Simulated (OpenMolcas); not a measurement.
# Nb³⁺ among point charges: CASSCF and CASPT2 levels and susceptibility

How does a field of 2 point charges split the states of Nb³⁺, and what χT follows?

Program: OpenMolcas 26.06. Level of theory: state-averaged CASSCF and CASPT2, spin-orbit coupling by RASSI with atomic mean-field integrals. These are calculated values, not measurements, unless marked.

## 1. What is computed

| Quantity | Value |
| --- | --- |
| Species | Nb³⁺ (niobium, Z = 41, 38 electrons) |
| Basis | ANO-RCC-VDZP [6s5p3d1f], 43 functions |
| Scalar Hamiltonian | DKH2, point nucleus |
| Inactive shells | 1s 2s 2p 3s 3p 3d 4s 4p |
| Active space | 2 electrons in 5 orbitals (4d) |
| Some configurations of this space | 4d2 |
| Orbitals | optimised for each spin and parity, averaged over all roots |

The outer shells:

4d2
```
4d [↑ ][↑ ][  ][  ][  ]
```

The ion sits among 2 point charges of -1.5 e arranged as a linear pair (D∞h), 1.98 Å from the ion.

The work runs as a chain of OpenMolcas steps in one folder; each step below is one input file. Labels, J, g values, rates, χT and fits are worked out afterwards by a script from the matrices that RASSI stores. The input lists half of the charges; inversion (Group=XYZ) makes the rest.

## 2. Basis and integrals

The input, a.inp:

```
&GATEWAY
Coord
1

Nb 0.0 0.0 0.0
Basis=ANO-RCC-VDZP
Group=XYZ
NoMove
AngMom=0.0 0.0 0.0
AMFI
XField
1 Angstrom 0
0.000000 0.000000 1.980000 -1.500000
&SEWARD
```

The log of the run:

```text
Basis set label: NB.ANO-RCC...6S5P3D1F.

      Electronic valence basis set:
      ------------------
      Associated Effective Charge  41.000000 au
      Associated Actual Charge     41.000000 au
      Nuclear Model: Point charge

      Shell  nPrim  nBasis  Cartesian Spherical Contaminant
         s      21       6        X
         p      18       5        X
         d      13       3                 X
         f       6       1                 X
                  Relativistic Douglas-Kroll-Hess integrals:
                    - DKH order of Hamiltonian: 2
                    - DKH order of Properties : 0
                  Atomic mean-field integrals
```

## 3. CASSCF: triplets of even parity, 10 roots

The input, a.inp:

```
&RASSCF
FileOrb=start.orb
Symmetry=1
Spin=3
nActEl=2 0 0
Inactive=9 9
Ras2=5 0
CIRoot=10 10 1
SDav=10
CIMx=300
Iter=120 100
PrWF=0.3
OrbListing=Nothing
MaxOrb=0
>>> COPY $Project.JobIph JOB001
```

start.orb holds the contracted functions of the basis, ordered by shell, or the orbitals of the step before.

The log of the run:

```text
Wave function specifications:
      -----------------------------

      Number of closed shell electrons          36
      Number of electrons in active shells       2
      Max number of holes in RAS1 space          0
      Max nr of electrons in RAS3 space          0
      Number of inactive orbitals               18
      Number of active orbitals                  5
      Number of secondary orbitals              20
      Spin quantum number                      1.0
      State symmetry                             1
Orbital specifications:
      -----------------------

      Symmetry species                           1   2
                                                ag  au
      Frozen orbitals                            0   0
      Inactive orbitals                          9   9
      Active orbitals                            5   0
      RAS1 orbitals                              0   0
      RAS2 orbitals                              5   0
      RAS3 orbitals                              0   0
      Secondary orbitals                         7  13
      Deleted orbitals                           0   0
      Number of basis functions                 21  22
      Number of CSFs                            10
      Number of root(s) required                10
      Iter CI   SX   CI       RASSCF       Energy    max ROT     max BLB   max BLB  Level Ln srch  Step   QN
          iter iter root      energy       change     param      element    value   shift minimum  type update
 Nr of preliminary CI iterations:   1
      Total energies have been shifted. Add                -3000.00 au
        1   1    7    0  -817.49472636    0.00E+00   1.96E-01*   9  15 2 -2.31E-01*  0.34   0.00    SX    NO
        2   1    6    0  -817.61142885   -1.17E-01*  1.14E-01*   8  14 2  4.38E-02*  0.34   0.00    SX    NO
        3   1    6    0  -817.62011982   -8.69E-03*  6.55E-02   12  15 1  1.30E-02*  0.32   0.00    SX    NO
        4   1    6    0  -817.62202680   -1.91E-03* -3.86E-02   12  15 1  7.29E-03*  0.31   0.00    SX    NO
        5   1    6    0  -817.62264387   -6.17E-04* -4.96E-02   12  15 1  4.29E-03*  0.30   2.45    LS   YES
        6   1    6    0  -817.62297417   -3.30E-04*  8.62E-03    8  14 2 -3.37E-03*  0.29   1.13    QN   YES
        7   1    5    0  -817.62299882   -2.46E-05* -1.68E-03    8  14 2 -9.65E-04*  0.29   1.31    QN   YES
        8   1    5    0  -817.62300086   -2.04E-06*  9.20E-05    7  10 2  8.08E-05   0.29   1.03    QN   YES
        9   1    4    0  -817.62300087   -9.84E-09   1.41E-05    9  15 2  1.51E-05   0.29   1.12    QN   YES
      Convergence after  9 iterations
       10   1    4    0  -817.62300087   -2.85E-10   1.41E-05    9  15 2  1.28E-06   0.29   1.12    QN   YES
      Natural orbitals and occupation numbers for root  1
      sym 1:   0.957809   0.042191  -0.000000   0.042191   0.957809
      Natural orbitals and occupation numbers for root  2
      sym 1:   0.500000   0.500000   0.000000   0.500000   0.500000
      Natural orbitals and occupation numbers for root  3
      sym 1:   0.500000   0.500000  -0.000000   0.500000   0.500000
::    RASSCF root number  1 Total energy:  -3817.68266206
::    RASSCF root number  2 Total energy:  -3817.65741107
::    RASSCF root number  3 Total energy:  -3817.65741107
::    RASSCF root number  4 Total energy:  -3817.64268970
::    RASSCF root number  5 Total energy:  -3817.64268970
::    RASSCF root number  6 Total energy:  -3817.63643671
::    RASSCF root number  7 Total energy:  -3817.63643671
::    RASSCF root number  8 Total energy:  -3817.58169829
::    RASSCF root number  9 Total energy:  -3817.54628671
::    RASSCF root number 10 Total energy:  -3817.54628671
```

## 4. Reference wave functions, singlets of even parity, 15 roots

The input, a.inp:

```
&RASSCF
FileOrb=start.orb
Symmetry=1
Spin=1
nActEl=2 0 0
Inactive=9 9
Ras2=5 0
CIRoot=15 15 1
SDav=15
CIMx=300
Iter=120 100
PrWF=0.3
OrbListing=Nothing
MaxOrb=0
>>> COPY $Project.JobIph JOB002
```

The log of the run:

```text
Wave function specifications:
      -----------------------------

      Number of closed shell electrons          36
      Number of electrons in active shells       2
      Max number of holes in RAS1 space          0
      Max nr of electrons in RAS3 space          0
      Number of inactive orbitals               18
      Number of active orbitals                  5
      Number of secondary orbitals              20
      Spin quantum number                      0.0
      State symmetry                             1
Orbital specifications:
      -----------------------

      Symmetry species                           1   2
                                                ag  au
      Frozen orbitals                            0   0
      Inactive orbitals                          9   9
      Active orbitals                            5   0
      RAS1 orbitals                              0   0
      RAS2 orbitals                              5   0
      RAS3 orbitals                              0   0
      Secondary orbitals                         7  13
      Deleted orbitals                           0   0
      Number of basis functions                 21  22
      Number of CSFs                            15
      Number of root(s) required                15
      Iter CI   SX   CI       RASSCF       Energy    max ROT     max BLB   max BLB  Level Ln srch  Step   QN
          iter iter root      energy       change     param      element    value   shift minimum  type update
 Nr of preliminary CI iterations:   1
      Total energies have been shifted. Add                -3000.00 au
        1   1    6    0  -817.57284005    0.00E+00  -1.34E-02   11  18 1 -4.91E-03*  0.29   0.00    SX    NO
        2   1    6    0  -817.57316781   -3.28E-04*  3.46E-03    7  14 2 -3.63E-03*  0.29   0.00    SX    NO
        3   1    5    0  -817.57319252   -2.47E-05*  2.04E-03    7  14 2 -7.20E-04*  0.28   0.00    SX    NO
        4   1    5    0  -817.57319654   -4.03E-06*  1.15E-03    9  15 2 -3.15E-04*  0.28   0.00    SX    NO
        5   1    5    0  -817.57319761   -1.06E-06*  1.41E-03   12  15 1  1.26E-04*  0.28   2.23    LS   YES
        6   1    5    0  -817.57319807   -4.66E-07*  1.34E-04    8  13 2  1.31E-04*  0.28   1.00    QN   YES
        7   1    4    0  -817.57319811   -4.01E-08*  6.18E-05    8  13 2  3.02E-05   0.28   1.46    QN   YES
        8   1    3    0  -817.57319812   -4.79E-09   1.47E-06    5  13 2 -2.14E-06   0.28   0.99    QN   YES
      Convergence after  8 iterations
        9   1    3    0  -817.57319812   -9.55E-12   1.47E-06    9  15 2 -4.83E-07   0.28   0.99    QN   YES
      Natural orbitals and occupation numbers for root  1
      sym 1:   1.000000   0.000000   0.000000   0.000000   1.000000
      Natural orbitals and occupation numbers for root  2
      sym 1:   1.000000  -0.000000  -0.000000   0.000000   1.000000
      Natural orbitals and occupation numbers for root  3
      sym 1:   0.881452   0.061258   0.061258   0.114581   0.881452
::    RASSCF root number  1 Total energy:  -3817.65241454
::    RASSCF root number  2 Total energy:  -3817.65241454
::    RASSCF root number  3 Total energy:  -3817.64982143
::    RASSCF root number  4 Total energy:  -3817.61358244
::    RASSCF root number  5 Total energy:  -3817.61358244
::    RASSCF root number  6 Total energy:  -3817.59033133
::    RASSCF root number  7 Total energy:  -3817.59033133
::    RASSCF root number  8 Total energy:  -3817.57439021
::    RASSCF root number  9 Total energy:  -3817.57439021
::    RASSCF root number 10 Total energy:  -3817.53767344
::    RASSCF root number 11 Total energy:  -3817.53767344
::    RASSCF root number 12 Total energy:  -3817.52332398
::    RASSCF root number 13 Total energy:  -3817.52332398
::    RASSCF root number 14 Total energy:  -3817.51219460
::    RASSCF root number 15 Total energy:  -3817.45252386
```

## 5. RASSI: spin-orbit coupling between the states

The input, a.inp:

```
&RASSI
NrOfJobIphs=2 10 15
1 2 3 4 5 6 7 8 9 10
1 2 3 4 5 6 7 8 9 10 11 12 13 14 15
IphNames
JOB001
JOB002
EJob
SpinOrbit
DIPRint=1.0
SOCoupling=1000.0
Subsets=2
Property=9
'ANGMOM' 1 'ANGMOM' 2 'ANGMOM' 3 'MLTPL  1' 1 'MLTPL  1' 2 'MLTPL  1' 3
'AMFI' 1 'AMFI' 2 'AMFI' 3
SOProperty=3
'ANGMOM' 1 'ANGMOM' 2 'ANGMOM' 3
```

The log of the run:

```text
SPIN-FREE ENERGIES:
  (Shifted by EMIN (a.u.) =      -3817.6826620583)

 SF State       Relative EMIN(au)   Rel lowest level(eV)    D:o, cm**(-1)      L_eff

     1             0.0000000000        0.0000000000              0.0000         2.0
     2             0.0252509857        0.6871143260           5541.9508         2.9
     3             0.0252509857        0.6871143260           5541.9508         2.9
    11             0.0302475150        0.8230768148           6638.5622         4.0
    12             0.0302475150        0.8230768148           6638.5622         4.0
    13             0.0328406275        0.8936389993           7207.6846         1.9
     4             0.0399723629        1.0877034052           8772.9196         2.6
     5             0.0399723629        1.0877034052           8772.9196         2.6
     7             0.0462253517        1.2578558992          10145.2920         2.8
     6             0.0462253517        1.2578558992          10145.2920         2.8
    14             0.0690796157        1.8797521050          15161.2232         2.0
    15             0.0690796157        1.8797521050          15161.2232         2.0
    16             0.0923307330        2.5124472392          20264.2536         3.9
    17             0.0923307330        2.5124472392          20264.2536         3.9
     8             0.1009637703        2.7473641499          22158.9863         2.2
    18             0.1082718475        2.9462270629          23762.9238         2.6
    19             0.1082718475        2.9462270629          23762.9238         2.6
    10             0.1363753507        3.7109623433          29930.9298         1.4
     9             0.1363753507        3.7109623433          29930.9298         1.4
    20             0.1449886216        3.9453413836          31821.3243         3.3
    21             0.1449886216        3.9453413836          31821.3243         3.3
    22             0.1593380807        4.3358100584          34970.6665         3.5
    23             0.1593380807        4.3358100584          34970.6665         3.5
    24             0.1704674536        4.6386557228          37413.2815         3.5
    25             0.2301382022        6.2623795093          50509.4971         0.4
     Dipole printing threshold changed to   1.00000000E+00
Eigenvalues of complex Hamiltonian:
   -----------------------------------
  (Shifted by EMIN (a.u.) =      -3817.6826620583)

 SO State       Relative EMIN(au)   Rel lowest level(eV)    D:o, cm**(-1)     J-value

     1            -0.0011951940        0.0000000000              0.0000         2.2
     2            -0.0001766581        0.0277157739            223.5428         2.1
     3            -0.0001766581        0.0277157739            223.5428         2.1
     4             0.0205995011        0.5930638659           4783.3827         1.3
     5             0.0205995011        0.5930638659           4783.3827         1.3
     6             0.0250171689        0.7132747301           5752.9487         1.5
     7             0.0250171689        0.7132747301           5752.9487         1.5
     8             0.0270074641        0.7674334220           6189.7680         1.5
     9             0.0270074641        0.7674334220           6189.7680         1.5
    10             0.0327949599        0.9249192071           7459.9765         1.5
    11             0.0327949599        0.9249192071           7459.9765         1.5
    12             0.0330852057        0.9328171970           7523.6781         2.1
    13             0.0377829897        1.0606504115           8554.7225         2.1
    14             0.0377829897        1.0606504115           8554.7225         2.1
    15             0.0386657476        1.0846714785           8748.4655         2.6
    16             0.0394031971        1.1047384995           8910.3169         2.5
    17             0.0401174958        1.1241755590           9067.0874         2.1
    18             0.0401174958        1.1241755590           9067.0874         2.1
    19             0.0448749654        1.2536329024          10111.2313         2.9
    20             0.0448749654        1.2536329024          10111.2313         2.9
    21             0.0474102846        1.3226224519          10667.6695         3.0
    22             0.0474102846        1.3226224519          10667.6695         3.0
    23             0.0491121746        1.3689332368          11041.1912         2.4
    24             0.0491121746        1.3689332368          11041.1912         2.4
    25             0.0696292750        1.9272319824          15544.1742         1.8
    26             0.0696292750        1.9272319824          15544.1742         1.8
    27             0.0924769025        2.5489475971          20558.6488         2.8
    28             0.0924769025        2.5489475971          20558.6488         2.8
    29             0.1007968365        2.7753445348          22384.6633         2.5
    30             0.1011053317        2.7837391169          22452.3702         2.3
    31             0.1011053317        2.7837391169          22452.3702         2.3
    32             0.1082495641        2.9781435843          24020.3479         1.9
    33             0.1082495641        2.9781435843          24020.3479         1.9
    34             0.1347604666        3.6995419914          29838.8185         1.6
    35             0.1348827905        3.7028705959          29865.6655         1.4
    36             0.1364419151        3.7452965372          30207.8538         1.7
    37             0.1364419151        3.7452965372          30207.8538         1.7
    38             0.1371440662        3.7644030420          30361.9581         1.7
    39             0.1371440662        3.7644030420          30361.9581         1.7
    40             0.1460588605        4.0069869538          32318.5293         2.5
    41             0.1460588605        4.0069869538          32318.5293         2.5
Weights of the five most important spin-orbit-free states for each spin-orbit state.

 SO State  Total energy (au)           Spin-free states, spin, and weights
 -------------------------------------------------------------------------------------------------------
    1        -0.001195       1 1.0  0.9658   13 0.0  0.0250    4 1.0  0.0046    5 1.0  0.0046   25 0.0  0.0000
    2        -0.000177       1 1.0  0.9961    4 1.0  0.0027    5 1.0  0.0009   15 0.0  0.0002   14 0.0  0.0001
    3        -0.000177       1 1.0  0.9961    5 1.0  0.0027    4 1.0  0.0009   14 0.0  0.0002   15 0.0  0.0001
    4         0.020600       3 1.0  0.4949    2 1.0  0.4949    6 1.0  0.0081   19 0.0  0.0007    7 1.0  0.0005
    5         0.020600       2 1.0  0.4949    3 1.0  0.4949    7 1.0  0.0081   18 0.0  0.0007    6 1.0  0.0005
    6         0.025017       3 1.0  0.8601    2 1.0  0.1310    6 1.0  0.0043    7 1.0  0.0043   17 0.0  0.0002
    7         0.025017       2 1.0  0.8601    3 1.0  0.1310    7 1.0  0.0043    6 1.0  0.0043   16 0.0  0.0002
    8         0.027007       3 1.0  0.2799    2 1.0  0.2799   12 0.0  0.2489   11 0.0  0.1912    4 1.0  0.0000
    9         0.027007       2 1.0  0.2799    3 1.0  0.2799   11 0.0  0.2489   12 0.0  0.1912    4 1.0  0.0000
   10         0.032795      12 0.0  0.5574    2 1.0  0.2201    3 1.0  0.2201   11 0.0  0.0024    4 1.0  0.0000
   11         0.032795      11 0.0  0.5574    3 1.0  0.2201    2 1.0  0.2201   12 0.0  0.0024    5 1.0  0.0000
   12         0.033085      13 0.0  0.8812    4 1.0  0.0432    5 1.0  0.0432    1 1.0  0.0323    9 1.0  0.0001
```

These steps took 5.1 s in all on 1 thread, shared host.

States without spin-orbit coupling:

```tsv
state	degeneracy	E (cm-1)	free-ion L (%)
3Sigma	1	0	P (56)
3Phi	2	5542	F (100)
1Gamma	2	6639	G (100)
1Sigma	1	7208	D (84)
3Pi	2	8773	F (83)
3Delta	2	10145	F (100)
1Pi	2	15161	D (94)
1Phi	2	20264	G (100)
3Sigma	1	22159	F (56)
1Delta	2	23763	D (68)
3Pi	2	29931	P (83)
1Delta	2	31821	G (68)
1Pi	2	34971	G (94)
1Sigma	1	37413	G (95)
1Sigma	1	50509	S (89)
```

With spin-orbit coupling:

```tsv
E (cm-1)	Degeneracy	2S+1	g
0.0	1	3	
223.5	2	3	0.00 0.00 4.00
4783	2	3	0.00 0.00 2.02
5753	2	3	0.00 0.00 6.02
6190	2	3	0.00 0.00 9.12
7460	2	1	0.00 0.00 8.88
7524	1	1	
8555	2	3	0.00 0.00 1.54
8748	1	3	
8910	1	3	
9067	2	3	0.00 0.00 5.69
10111	2	3	0.00 0.00 0.48
10668	2	3	0.00 0.00 4.29
11041	2	3	0.00 0.00 7.98
15544	2	1	0.00 0.00 2.00
20559	2	1	0.00 0.00 6.01
22385	1	3	
22452	2	3	0.00 0.00 3.98
24020	2	1	0.00 0.00 4.02
29839	1	3	
29866	1	3	
30208	2	3	0.00 0.00 2.00
30362	2	3	0.00 0.00 5.76
32319	2	1	0.00 0.00 4.22
```

Principal g values are given for doublets only; a zero marks a field direction without first-order Zeeman splitting.

Powder χT (cm³ K/mol): 0.01 at 2 K, 0.02 at 5 K, 0.05 at 10 K, 0.10 at 20 K, 0.25 at 50 K, 0.48 at 100 K, 0.63 at 150 K, 0.72 at 200 K, 0.77 at 250 K, 0.80 at 300 K.

(Part 1 of 2 ends here.)
